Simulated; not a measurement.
**AlRu: elastic constants**

Aim: for AlRu, get the elastic tensor.

Computed with an electronic-structure code (DFT PBEsol, scalar-relativistic, plane waves, PAW, unless a step's input says otherwise).

2 further runs of the same task are left out: 2 set aside as unsound or not needed.

## 1. The starting structure

It takes space group Pm-3m (No. 221, cubic). Conventional cell: a = 2.978 Å, b = 2.978 Å, c = 2.978 Å, α = 90.00°, β = 90.00°, γ = 90.00°. Al (site symmetry m-3m) is surrounded by 8 Ru at 2.58 Å. Ru (site symmetry m-3m) has 8 Al at 2.58 Å as nearest neighbours.

Structure file:

```cif
data_structure
_symmetry_space_group_name_H-M 'P 1'
_symmetry_Int_Tables_number 1
_cell_length_a 2.9783
_cell_length_b 2.9783
_cell_length_c 2.9783
_cell_angle_alpha 90.000
_cell_angle_beta 90.000
_cell_angle_gamma 90.000
_cell_volume 26.42
loop_
_atom_site_label
_atom_site_type_symbol
_atom_site_fract_x
_atom_site_fract_y
_atom_site_fract_z
_atom_site_occupancy
Al1 Al 0.00000 0.00000 0.00000 1
Ru1 Ru 0.50000 0.50000 0.50000 1
```

This cell was relaxed beforehand with the same method: volume 13.21 Å³/atom, gap on the mesh none (metal).

## 2. Strained cells: the elastic tensor

The input, input.yaml:

```yaml
crystal:
  lattice:
    - [2.9782572995, 0.0, 0.0]
    - [0.0, 2.9782572995, 0.0]
    - [0.0, 0.0, 2.9782572995]
  atoms:
    - { symbol: Al, position: [0.0, 0.0, 0.0] }
    - { symbol: Ru, position: [0.5, 0.5, 0.5] }
basis:
  ecutwfc: 420
kpoints:
  mp_grid: { grid: [14, 14, 14] }
hamiltonian:
  xc: pbesol
scf:
  occupations: { method: fermi_dirac, width: 0.15 }
output:
  forces: true
  stress: true
  eigenvalues: true
elastic:
  mode: relaxed_ion
  amplitude: 0.005
```

Started as:

```bash
dft run input.yaml --threads 1 --pin off --max-ram 2560MiB --backend cpu --events-out ev --progress --plain --runs-dir out
```

What it wrote:

```text
Warning: RAYON_NUM_THREADS=1 ignored (pool sized by the plan → 1); use --threads N
band count auto-derived: 15 (N_el = 19.0; filled up to band 10; 14 by the electrons, moments and atoms)
Engine: dft, x86_64-unknown-linux-gnu
Pseudopotentials: kind: paw
Pseudopotential: Al, paw, valence charge 3, recommended cutoff 420 eV (normal), Al.paw
Pseudopotential: Ru, paw, valence charge 16, recommended cutoff 420 eV (normal), Ru.paw
Functional definition: PBEsol
  exchange = pbesol_x
  correlation = pbesol_c
Crystal: 2 atoms, lattice volume = 26.417 Å³
Basis set: ecut = 420 eV, 485 PW (Γ), exchange–correlation on 48×48×48 points (8 copies of the dense FFT grid, shifted against one another)
Bands: 15, of which v1, the nominal top of the filled ones, is band 10 counted from 1 (9 counted from 0)
Symmetry: 48 space group operations
Space group: Pm-3m (ITA 221), of the structure as read, at distance tolerance 3.0e-5 Å
k-points: 120 of 2744
Non-local potential: Al, projectors of the file, l = 0: 2, l = 1: 2, l = 2: 1
Non-local potential: Ru, projectors of the file, l = 0: 3, l = 1: 2, l = 2: 2, l = 3: 1
PAW form: soft (Blöchl's): semilocal exchange-correlation on the pseudo side does not see the compensation charge
PAW frozen core: Al, regenerated for the run's functional, and the local potential with it (the file was generated under x = pbe(κ = 0.804, μ = 0.2195149727645171), c = pbe(β = 0.06672455060314922))
PAW frozen core: Ru, regenerated for the run's functional, and the local potential with it (the file was generated under x = pbe(κ = 0.804, μ = 0.2195149727645171), c = pbe(β = 0.06672455060314922))
PAW one-centre angular grid: Al, 110 points (default); XC on 64 Gauss nodes
PAW one-centre angular grid: Ru, 590 points (default); XC on 64 Gauss nodes
Initial density: superposition of atomic densities (neutral atoms: chi_scale 0, normalization atom), corrected by the library's trained network
Initial wavefunctions: pseudopotential atomic-orbital guess
Functional: x = pbesol(κ = 0.804, μ = 0.12345679012345678), c = pbesol(β = 0.046)
SCF iter   1: F=—  HF=-6342.366742 eV  |F-HF|=—  |Δ(HF+E_count)|=         —  Δρ=8.91e-3  dr2=2.34e-2  ethr=1.77e-3  ⟨swp⟩=5.0  Hψ=9725  notcnv=0
preconditioner: auto → none  [metal: Δε(μ)=0.013 eV  Ē_g=10.107 eV  σ=0.150 eV  W_gap=0.02  n_scr=6 (ndim 8)  ℏωp=24.0 eV  f_vac=0.000  D(μ)=1.55/eV (n_scr^D=18)  sad-step TF]
SCF iter   2: F=—  HF=-6342.363280 eV  |F-HF|=—  |Δ(HF+E_count)|=   3.46e-3  Δρ=5.10e-3  dr2=8.67e-3  ethr=1.23e-4  ⟨swp⟩=1.1  Hψ=2778  notcnv=0
SCF iter   3: F=—  HF=-6342.361357 eV  |F-HF|=—  |Δ(HF+E_count)|=   1.92e-3  Δρ=5.82e-4  dr2=9.10e-5  ethr=4.56e-5  ⟨swp⟩=2.2  Hψ=2468  notcnv=0
SCF iter   4: F=—  HF=-6342.361327 eV  |F-HF|=—  |Δ(HF+E_count)|=   3.06e-5  Δρ=1.24e-4  dr2=3.05e-6  ethr=4.79e-7  ⟨swp⟩=2.1  Hψ=2513  notcnv=0  defer=1
SCF iter   5: F=—  HF=-6342.361326 eV  |F-HF|=—  |Δ(HF+E_count)|=   3.40e-7  Δρ=9.76e-6  dr2=1.48e-8  ethr=1.60e-8  ⟨swp⟩=2.4  Hψ=2756  notcnv=0  defer=1
SCF iter   6: F=—  HF=-6342.361327 eV  |F-HF|=—  |Δ(HF+E_count)|=   3.39e-7  Δρ=1.01e-6  dr2=9.76e-11  ethr=7.81e-11  ⟨swp⟩=2.4  Hψ=2847  notcnv=0  defer=1
SCF iter   7: F=—  HF=-6342.361327 eV  |F-HF|=—  |Δ(HF+E_count)|=  2.82e-11  Δρ=9.41e-8  dr2=3.00e-13  ethr=5.14e-13 (applied; sched 1.00e-12)  ⟨swp⟩=2.6  Hψ=2905  notcnv=0  defer=2
SCF iter   8: F=-6342.361327 eV  HF=-6342.361327 eV  |F-HF|=9.09e-13  |Δ(HF+E_count)|=  9.09e-13  Δρ=5.25e-9  dr2=3.12e-15  ethr=1.00e-12  ⟨swp⟩=4.6  Hψ=5969  notcnv=0
SCF 1 converged in 8 iterations: F = -6342.361327 eV  dr2 = 3.12e-15
Crystal: 2 atoms, lattice volume = 26.153 Å³
Symmetry: 16 space group operations
k-points: 288 of 2744
Initial density: handed on by an earlier stage of this run
Initial wavefunctions: those handed on with the density
iter 1 solved again at ethr=3.93e-6 eV; its pass at ethr=3.10e-3 eV (dr2=7.47e-4 eV) is discarded
SCF iter   1: F=—  HF=-6342.358628 eV  |F-HF|=—  |Δ(HF+E_count)|=         —  Δρ=1.45e-3  dr2=5.83e-4  ethr=3.93e-6  ⟨swp⟩=2.0  Hψ=27038  notcnv=0  defer=2
preconditioner: auto → none  [metal: Δε(μ)=0.006 eV  Ē_g=10.220 eV  σ=0.150 eV  W_gap=0.01  n_scr=6 (ndim 8)  ℏωp=24.1 eV  f_vac=0.000  D(μ)=1.53/eV (n_scr^D=18)]
SCF iter   2: F=—  HF=-6342.358510 eV  |F-HF|=—  |Δ(HF+E_count)|=   1.19e-4  Δρ=5.67e-4  dr2=6.61e-5  ethr=3.07e-6  ⟨swp⟩=1.1  Hψ=4334  notcnv=0  defer=2
SCF iter   3: F=—  HF=-6342.358477 eV  |F-HF|=—  |Δ(HF+E_count)|=   3.24e-5  Δρ=1.06e-4  dr2=2.85e-6  ethr=3.48e-7  ⟨swp⟩=1.1  Hψ=4358  notcnv=0  defer=2
SCF iter   4: F=—  HF=-6342.358477 eV  |F-HF|=—  |Δ(HF+E_count)|=   7.22e-8  Δρ=1.31e-5  dr2=1.24e-8  ethr=1.50e-8  ⟨swp⟩=2.4  Hψ=6283  notcnv=0  defer=3
SCF iter   5: F=—  HF=-6342.358477 eV  |F-HF|=—  |Δ(HF+E_count)|=   2.70e-7  Δρ=2.73e-6  dr2=8.67e-10  ethr=6.55e-11  ⟨swp⟩=2.4  Hψ=6611  notcnv=0  defer=3
SCF iter   6: F=—  HF=-6342.358477 eV  |F-HF|=—  |Δ(HF+E_count)|=  2.09e-10  Δρ=5.02e-7  dr2=3.44e-11  ethr=4.56e-12  ⟨swp⟩=2.3  Hψ=6962  notcnv=0  defer=3
SCF iter   7: F=—  HF=-6342.358477 eV  |F-HF|=—  |Δ(HF+E_count)|=  1.00e-11  Δρ=9.69e-8  dr2=4.57e-13  ethr=1.81e-13 (applied; sched 1.00e-12)  ⟨swp⟩=2.9  Hψ=7129  notcnv=0  defer=29
SCF iter   8: F=-6342.358477 eV  HF=-6342.358477 eV  |F-HF|=0.00e0  |Δ(HF+E_count)|=  9.09e-13  Δρ=1.72e-8  dr2=7.05e-14  ethr=1.00e-12  ⟨swp⟩=4.0  Hψ=13755  notcnv=0
SCF 2 converged in 8 iterations: F = -6342.358477 eV  dr2 = 7.05e-14
Crystal: 2 atoms, lattice volume = 26.681 Å³
Basis set: ecut = 420 eV, 495 PW (Γ), exchange–correlation on 48×48×48 points (8 copies of the dense FFT grid, shifted against one another)
iter 1 solved again at ethr=1.35e-9 eV; its pass at ethr=3.10e-3 eV (dr2=2.56e-7 eV) is discarded
SCF iter   1: F=—  HF=-6342.358620 eV  |F-HF|=—  |Δ(HF+E_count)|=         —  Δρ=6.60e-5  dr2=2.75e-7  ethr=1.35e-9  ⟨swp⟩=2.1  Hψ=25673  notcnv=0  defer=1
preconditioner: auto → none  [metal: Δε(μ)=0.014 eV  Ē_g=10.036 eV  σ=0.150 eV  W_gap=0.02  n_scr=6 (ndim 8)  ℏωp=23.8 eV  f_vac=0.000  D(μ)=1.57/eV (n_scr^D=18)]
SCF iter   2: F=—  HF=-6342.358606 eV  |F-HF|=—  |Δ(HF+E_count)|=   1.46e-5  Δρ=2.96e-5  dr2=4.06e-8  ethr=1.35e-9  ⟨swp⟩=1.9  Hψ=5400  notcnv=0  defer=1
SCF iter   3: F=—  HF=-6342.358606 eV  |F-HF|=—  |Δ(HF+E_count)|=   2.92e-8  Δρ=6.20e-6  dr2=2.11e-9  ethr=2.13e-10  ⟨swp⟩=1.1  Hψ=4351  notcnv=0  defer=1
SCF iter   4: F=—  HF=-6342.358606 eV  |F-HF|=—  |Δ(HF+E_count)|=   1.48e-9  Δρ=6.65e-7  dr2=2.58e-11  ethr=1.11e-11  ⟨swp⟩=2.4  Hψ=6932  notcnv=0  defer=1
SCF iter   5: F=—  HF=-6342.358606 eV  |F-HF|=—  |Δ(HF+E_count)|=  1.18e-11  Δρ=7.06e-8  dr2=5.04e-13  ethr=1.36e-13 (applied; sched 1.00e-12)  ⟨swp⟩=1.4  Hψ=4883  notcnv=0  defer=29
SCF iter   6: F=-6342.358606 eV  HF=-6342.358606 eV  |F-HF|=2.73e-12  |Δ(HF+E_count)|=  9.09e-13  Δρ=1.00e-8  dr2=1.73e-14  ethr=1.00e-12  ⟨swp⟩=4.0  Hψ=13780  notcnv=0
SCF 3 converged in 6 iterations: F = -6342.358606 eV  dr2 = 1.73e-14
Crystal: 2 atoms, lattice volume = 26.549 Å³
Basis set: ecut = 420 eV, 487 PW (Γ), exchange–correlation on 48×48×48 points (8 copies of the dense FFT grid, shifted against one another)
SCF iter   1: F=—  HF=-6342.360635 eV  |F-HF|=—  |Δ(HF+E_count)|=         —  Δρ=6.98e-6  dr2=3.07e-10  ethr=1.00e-12  ⟨swp⟩=8.6  Hψ=30876  notcnv=0
preconditioner: auto → none  [metal: Δε(μ)=0.007 eV  Ē_g=10.082 eV  σ=0.150 eV  W_gap=0.01  n_scr=6 (ndim 8)  ℏωp=23.9 eV  f_vac=0.000  D(μ)=1.56/eV (n_scr^D=18)]
SCF iter   2: F=—  HF=-6342.360635 eV  |F-HF|=—  |Δ(HF+E_count)|=   1.71e-9  Δρ=3.49e-6  dr2=7.13e-11  ethr=1.00e-12  ⟨swp⟩=1.0  Hψ=6624  notcnv=0
SCF iter   3: F=—  HF=-6342.360635 eV  |F-HF|=—  |Δ(HF+E_count)|=  5.68e-10  Δρ=1.24e-7  dr2=9.03e-13  ethr=3.75e-13 (applied; sched 1.00e-12)  ⟨swp⟩=1.0  Hψ=4287  notcnv=0  defer=2
SCF iter   4: F=-6342.360635 eV  HF=-6342.360635 eV  |F-HF|=1.82e-12  |Δ(HF+E_count)|=  9.09e-13  Δρ=6.64e-9  dr2=3.22e-15  ethr=1.00e-12  ⟨swp⟩=4.0  Hψ=13796  notcnv=0
SCF 4 converged in 4 iterations: F = -6342.360635 eV  dr2 = 3.22e-15
Crystal: 2 atoms, lattice volume = 26.285 Å³
SCF iter   1: F=—  HF=-6342.360622 eV  |F-HF|=—  |Δ(HF+E_count)|=         —  Δρ=7.50e-6  dr2=3.17e-10  ethr=1.00e-12  ⟨swp⟩=9.0  Hψ=31490  notcnv=0
preconditioner: auto → none  [metal: Δε(μ)=0.014 eV  Ē_g=10.169 eV  σ=0.150 eV  W_gap=0.02  n_scr=6 (ndim 8)  ℏωp=24.0 eV  f_vac=0.000  D(μ)=1.54/eV (n_scr^D=18)]
SCF iter   2: F=—  HF=-6342.360622 eV  |F-HF|=—  |Δ(HF+E_count)|=   2.25e-9  Δρ=3.75e-6  dr2=7.86e-11  ethr=1.00e-12  ⟨swp⟩=1.0  Hψ=6624  notcnv=0
SCF iter   3: F=-6342.360622 eV  HF=-6342.360622 eV  |F-HF|=4.55e-12  |Δ(HF+E_count)|=  7.49e-10  Δρ=1.89e-8  dr2=1.59e-14  ethr=1.00e-12  ⟨swp⟩=3.6  Hψ=15819  notcnv=0
SCF 5 converged in 3 iterations: F = -6342.360622 eV  dr2 = 1.59e-14
Basis set: ecut = 420 eV, 489 PW (Γ), exchange–correlation on 48×48×48 points (8 copies of the dense FFT grid, shifted against one another)
Symmetry: 8 space group operations
k-points: 456 of 2744
iter 1 solved again at ethr=5.22e-7 eV; its pass at ethr=3.10e-3 eV (dr2=9.91e-5 eV) is discarded
SCF iter   1: F=—  HF=-6342.360253 eV  |F-HF|=—  |Δ(HF+E_count)|=         —  Δρ=7.00e-4  dr2=9.78e-5  ethr=5.22e-7  ⟨swp⟩=2.1  Hψ=43732  notcnv=0  defer=1
preconditioner: auto → none  [metal: Δε(μ)=0.013 eV  Ē_g=10.129 eV  σ=0.150 eV  W_gap=0.02  n_scr=6 (ndim 8)  ℏωp=24.0 eV  f_vac=0.000  D(μ)=1.55/eV (n_scr^D=18)]
SCF iter   2: F=—  HF=-6342.360213 eV  |F-HF|=—  |Δ(HF+E_count)|=   4.01e-5  Δρ=2.60e-4  dr2=1.11e-5  ethr=5.15e-7  ⟨swp⟩=1.0  Hψ=6783  notcnv=0  defer=1
SCF iter   3: F=—  HF=-6342.360211 eV  |F-HF|=—  |Δ(HF+E_count)|=   2.15e-6  Δρ=4.46e-5  dr2=1.95e-7  ethr=5.83e-8  ⟨swp⟩=1.1  Hψ=7067  notcnv=0  defer=1
SCF iter   4: F=—  HF=-6342.360211 eV  |F-HF|=—  |Δ(HF+E_count)|=   2.05e-7  Δρ=6.85e-6  dr2=2.14e-9  ethr=1.03e-9  ⟨swp⟩=2.1  Hψ=9469  notcnv=0  defer=1
SCF iter   5: F=—  HF=-6342.360211 eV  |F-HF|=—  |Δ(HF+E_count)|=   1.46e-9  Δρ=9.32e-7  dr2=9.55e-11  ethr=1.12e-11  ⟨swp⟩=2.1  Hψ=9606  notcnv=0  defer=1
SCF iter   6: F=—  HF=-6342.360211 eV  |F-HF|=—  |Δ(HF+E_count)|=  3.37e-11  Δρ=2.39e-7  dr2=4.98e-12  ethr=5.02e-13 (applied; sched 1.00e-12)  ⟨swp⟩=2.2  Hψ=10997  notcnv=0  defer=14
SCF iter   7: F=-6342.360211 eV  HF=-6342.360211 eV  |F-HF|=0.00e0  |Δ(HF+E_count)|=  9.09e-13  Δρ=2.33e-8  dr2=3.99e-14  ethr=1.00e-12  ⟨swp⟩=2.6  Hψ=25597  notcnv=0
SCF 6 converged in 7 iterations: F = -6342.360211 eV  dr2 = 3.99e-14
iter 1 solved again at ethr=7.24e-10 eV; its pass at ethr=3.10e-3 eV (dr2=1.38e-7 eV) is discarded
SCF iter   1: F=—  HF=-6342.360225 eV  |F-HF|=—  |Δ(HF+E_count)|=         —  Δρ=3.68e-5  dr2=1.36e-7  ethr=7.24e-10  ⟨swp⟩=2.1  Hψ=40179  notcnv=0  defer=1
preconditioner: auto → none  [metal: Δε(μ)=0.015 eV  Ē_g=10.129 eV  σ=0.150 eV  W_gap=0.02  n_scr=6 (ndim 8)  ℏωp=24.0 eV  f_vac=0.000  D(μ)=1.55/eV (n_scr^D=18)]
SCF iter   2: F=—  HF=-6342.360211 eV  |F-HF|=—  |Δ(HF+E_count)|=   1.42e-5  Δρ=1.42e-5  dr2=1.99e-8  ethr=7.18e-10  ⟨swp⟩=1.5  Hψ=7887  notcnv=0  defer=1
SCF iter   3: F=—  HF=-6342.360211 eV  |F-HF|=—  |Δ(HF+E_count)|=   6.34e-9  Δρ=2.50e-6  dr2=7.08e-10  ethr=1.05e-10  ⟨swp⟩=1.3  Hψ=7783  notcnv=0  defer=1
SCF iter   4: F=—  HF=-6342.360211 eV  |F-HF|=—  |Δ(HF+E_count)|=  2.37e-10  Δρ=3.75e-7  dr2=5.24e-12  ethr=3.73e-12  ⟨swp⟩=2.2  Hψ=10606  notcnv=0  defer=1
SCF iter   5: F=—  HF=-6342.360211 eV  |F-HF|=—  |Δ(HF+E_count)|=  2.73e-12  Δρ=4.32e-8  dr2=3.50e-13  ethr=2.76e-14 (applied; sched 1.00e-12)  ⟨swp⟩=2.3  Hψ=10558  notcnv=0  defer=56
SCF iter   6: F=-6342.360211 eV  HF=-6342.360211 eV  |F-HF|=9.09e-13  |Δ(HF+E_count)|=  9.09e-13  Δρ=7.11e-9  dr2=6.46e-15  ethr=1.00e-12  ⟨swp⟩=4.0  Hψ=21613  notcnv=0
SCF 7 converged in 6 iterations: F = -6342.360211 eV  dr2 = 6.46e-15
SCF iter   1: F=—  HF=-6342.361045 eV  |F-HF|=—  |Δ(HF+E_count)|=         —  Δρ=2.14e-6  dr2=3.95e-11  ethr=1.00e-12  ⟨swp⟩=8.6  Hψ=48083  notcnv=0  defer=1
preconditioner: auto → none  [metal: Δε(μ)=0.007 eV  Ē_g=10.129 eV  σ=0.150 eV  W_gap=0.01  n_scr=6 (ndim 8)  ℏωp=24.0 eV  f_vac=0.000  D(μ)=1.55/eV (n_scr^D=18)]
SCF iter   2: F=—  HF=-6342.361045 eV  |F-HF|=—  |Δ(HF+E_count)|=  1.13e-10  Δρ=1.06e-6  dr2=7.98e-12  ethr=2.08e-13 (applied; sched 1.00e-12)  ⟨swp⟩=1.1  Hψ=10528  notcnv=0  defer=31
SCF iter   3: F=—  HF=-6342.361045 eV  |F-HF|=—  |Δ(HF+E_count)|=  3.64e-11  Δρ=1.05e-7  dr2=1.35e-13  ethr=4.20e-14 (applied; sched 1.00e-12)  ⟨swp⟩=1.1  Hψ=6901  notcnv=0  defer=54
SCF iter   4: F=-6342.361045 eV  HF=-6342.361045 eV  |F-HF|=0.00e0  |Δ(HF+E_count)|=  1.82e-12  Δρ=5.15e-9  dr2=9.74e-16  ethr=1.00e-12  ⟨swp⟩=4.0  Hψ=18886  notcnv=0
SCF 8 converged in 4 iterations: F = -6342.361045 eV  dr2 = 9.74e-16
SCF iter   1: F=—  HF=-6342.361045 eV  |F-HF|=—  |Δ(HF+E_count)|=         —  Δρ=2.14e-6  dr2=3.94e-11  ethr=1.00e-12  ⟨swp⟩=8.7  Hψ=49480  notcnv=0
SCF iter   2: F=—  HF=-6342.361045 eV  |F-HF|=—  |Δ(HF+E_count)|=  1.12e-10  Δρ=1.06e-6  dr2=7.99e-12  ethr=2.08e-13 (applied; sched 1.00e-12)  ⟨swp⟩=1.0  Hψ=10495  notcnv=0  defer=19
SCF iter   3: F=—  HF=-6342.361045 eV  |F-HF|=—  |Δ(HF+E_count)|=  3.73e-11  Δρ=1.04e-7  dr2=1.32e-13  ethr=4.21e-14 (applied; sched 1.00e-12)  ⟨swp⟩=1.0  Hψ=6830  notcnv=0  defer=54
SCF iter   4: F=-6342.361045 eV  HF=-6342.361045 eV  |F-HF|=2.73e-12  |Δ(HF+E_count)|=  2.73e-12  Δρ=5.13e-9  dr2=1.03e-15  ethr=1.00e-12  ⟨swp⟩=4.0  Hψ=18965  notcnv=0
SCF 9 converged in 4 iterations: F = -6342.361045 eV  dr2 = 1.03e-15
SCF converged after 8 iterations
Free energy (F): -6342.361327 eV
Harris-Foulkes:  -6342.361327 eV  (|F-HF|=9.09e-13)
Internal energy: -6342.248275 eV  (E = F + TS)
E sigma→0 (E₀):  -6342.304801 eV
Entropy (-TS):   -0.113051 eV (-56.526 meV/atom)
Fermi energy:    16.288465 eV
--- Per-component energies (eV) ---
  E_band       = -117.204851
  E_kinetic    = 543.779389
  E_local      = -1786.261906  (includes V_loc(G=0)·N_el)
  E_nonlocal   = 356.673477
  E_hartree    = 633.447838
  E_xc         = -230.976359
  E_vxc        = -270.568745  (∫ρ·V_xc dr)
  E_paw        = -3855.422299  (= ΣΔE_a)
  E_vpaw       = -227.722549  (= ΣTr[D̂ρ^β])
  E_aug_tail   = -0.000191  (compensation charges beyond the density's cutoff)
  E_ewald      = -2003.760658
  E_core_change = 0.272435  (= ΣΔE_core)
  E_smearing   = -0.113051  (= −TS)
  E_closure    = 0.000000  (closes the sum)
  Σ components = -6342.361327   (vs F -6342.361327, Δ=0.00e0)
--- Forces (eV/Å), atoms counted from 1 ---
  atom   1  Al    -0.00000000     0.00000000    -0.00000000
  atom   2  Ru     0.00000000    -0.00000000    -0.00000000
  max |Σ_I F_I| component: 5.66e-29 eV/Å
--- Stress (GPa, compression-positive) ---
       -0.000246       0.000000       0.000000
        0.000000      -0.000246       0.000000
        0.000000       0.000000      -0.000246
  P = ⅓ Tr σ = -0.0002 GPa (-0.002 kbar)
--- Band table (eV; the first three rows and the last of 120) ---
  k-point 0: bands = ["-55.4714", "-25.4419", "-25.4419", "-25.4419", "6.5029", "12.5901", "12.5901", "16.4484", "16.4484", "16.4484", "22.3832", "22.3832", "22.3832", "27.2878", "27.2878"]
  k-point 1: bands = ["-55.4706", "-25.4530", "-25.4410", "-25.4410", "6.6020", "12.6252", "12.6263", "16.3218", "16.3218", "16.4609", "21.8999", "22.5836", "22.5836", "27.0573", "27.6744"]
  k-point 2: bands = ["-55.4682", "-25.4841", "-25.4384", "-25.4384", "6.8947", "12.7071", "12.7260", "15.9996", "15.9996", "16.4960", "20.8746", "23.1276", "23.1276", "26.4586", "28.3741"]
  k-point 119: bands = ["-55.4219", "-25.6115", "-25.6115", "-25.6115", "11.5484", "11.5484", "11.5484", "17.9138", "17.9138", "18.9316", "20.3839", "20.3839", "20.3839", "24.9482", "24.9482"]
--- Elastic constants: 2 strain directions × 4 members + reference (group order 48) ---
  dense FFT box of the reference and of every strained cell: 24×24×24
  strains applied: 11, 23; error gains: componentwise 1.00 (the most a stress slope's error grows in a printed constant), spectral 1.73 (1 for all six strains in a standard setting)
  C = ∂σ_k/∂η_j (tension-positive GPa; Voigt order 11 22 33 23 13 12):
       336.926    157.679    157.679     -0.000     -0.000     -0.000
       157.679    336.926    157.679     -0.000     -0.000     -0.000
       157.679    157.679    336.926     -0.000     -0.000     -0.000
         0.000      0.000     -0.000    134.924     -0.000     -0.000
         0.000      0.000     -0.000      0.000    134.924     -0.000
         0.000     -0.000      0.000      0.000     -0.000    134.924
  reference stress σ⁰ (GPa):      0.000      0.000      0.000     -0.000     -0.000     -0.000
  C* (energy form; C + prestress term) asymmetry max|C*_kj − C*_jk| = 5.684e-14 GPa — a small one proves nothing (zero by symmetry where the batch's group is 432, −43m or m−3m); a large one is finite-difference/SCF noise where every solve meets its electron count
  moduli (Voigt/Reuss/Hill, GPa): K = 217.43/217.43/217.43   G = 116.80/112.23/114.52   E = 292.25   ν = 0.276
  mechanically stable: yes (min eigenvalue of sym C = 134.92 GPa)
  strain η (Voigt 11):  stress-route row diagonal C_11 = 336.93 GPa, energy-path curvature d²(F+E_count+ΔE)/dδ²/Ω₀ = 336.94 GPa
    cells at ±δ against ±2δ: C11 337.02 and 337.30 GPa, apart by 0.08 % of the column's largest entry
         δ    σ_11 (GPa)             F (eV)   n_scf  n_hpsi   n_pw
    -1.000e-2      -3.4935       -6342.3584769       8   80516    528   relax 0 steps, max|allowed force component| 9.32e-30 eV/Å
    -5.000e-3      -1.7152       -6342.3606218       3   57985    536   relax 0 steps, max|allowed force component| 3.20e-30 eV/Å
     5.000e-3       1.6549       -6342.3606347       4   59629    552   relax 0 steps, max|allowed force component| 2.07e-28 eV/Å
     1.000e-2       3.2524       -6342.3586057       6   65065    552   relax 0 steps, max|allowed force component| 9.47e-30 eV/Å
  strain η (Voigt 23):  stress-route row diagonal C_44 = 134.92 GPa, energy-path curvature d²(F+E_count+ΔE)/dδ²/Ω₀ = 134.93 GPa
    cells at ±δ against ±2δ: C44 134.92 and 134.90 GPa, apart by 0.01 % of the column's largest entry
         δ    σ_23 (GPa)             F (eV)   n_scf  n_hpsi   n_pw
    -1.000e-2      -1.3490       -6342.3602108       7  119661    536   relax 0 steps, max|allowed force component| 3.16e-30 eV/Å
    -5.000e-3      -0.6746       -6342.3610449       4   92200    536   relax 0 steps, max|allowed force component| 1.09e-28 eV/Å
     5.000e-3       0.6746       -6342.3610449       4   90818    536   relax 0 steps, max|allowed force component| 2.37e-28 eV/Å
     1.000e-2       1.3490       -6342.3602108       6  105032    536   relax 0 steps, max|allowed force component| 1.30e-29 eV/Å
```

It took 29 s on 1 thread of Intel Xeon 6975P-C (Granite Rapids), shared host; peak memory 0.51 GiB.

What follows for a polycrystal (Hill averages; density 8.049 g/cm³):

| quantity | value |
| --- | --- |
| bulk modulus B | 217.4 GPa |
| shear modulus G | 114.5 GPa |
| B/G | 1.90 |
| universal anisotropy index | 0.20 |
| sound speeds v_l, v_t | 6781, 3772 m/s |
| Debye temperature Θ | 529 K |

Young's modulus by Cartesian direction:

| direction | E (GPa) |
| --- | --- |
| (1, 0, 0) | 236 |
| (0, 1, 0) | 236 |
| (0, 0, 1) | 236 |
| (1, 1, 0) | 304 |
| (1, 0, 1) | 304 |
| (0, 1, 1) | 304 |
| (1, 1, 1) | 335 |

## 3. Results

| quantity | value |
| --- | --- |
| C11, C12, C44 (relaxed-ion) | 337, 158, 135 GPa |
| B, G, E (Hill) (relaxed-ion) | 217, 115, 292 GPa |
| Poisson ratio (relaxed-ion) | 0.28 |
| Debye temperature | 529 K |

What this shows: It is stable against strain: the least eigenvalue of C is 135 GPa. By Pugh's rule of thumb B/G = 1.90 (over 1.75) points to a ductile solid; Young's modulus ranges from about 236 to 335 GPa with direction. In a metal such response values depend on mesh and smearing, which were not converged here.
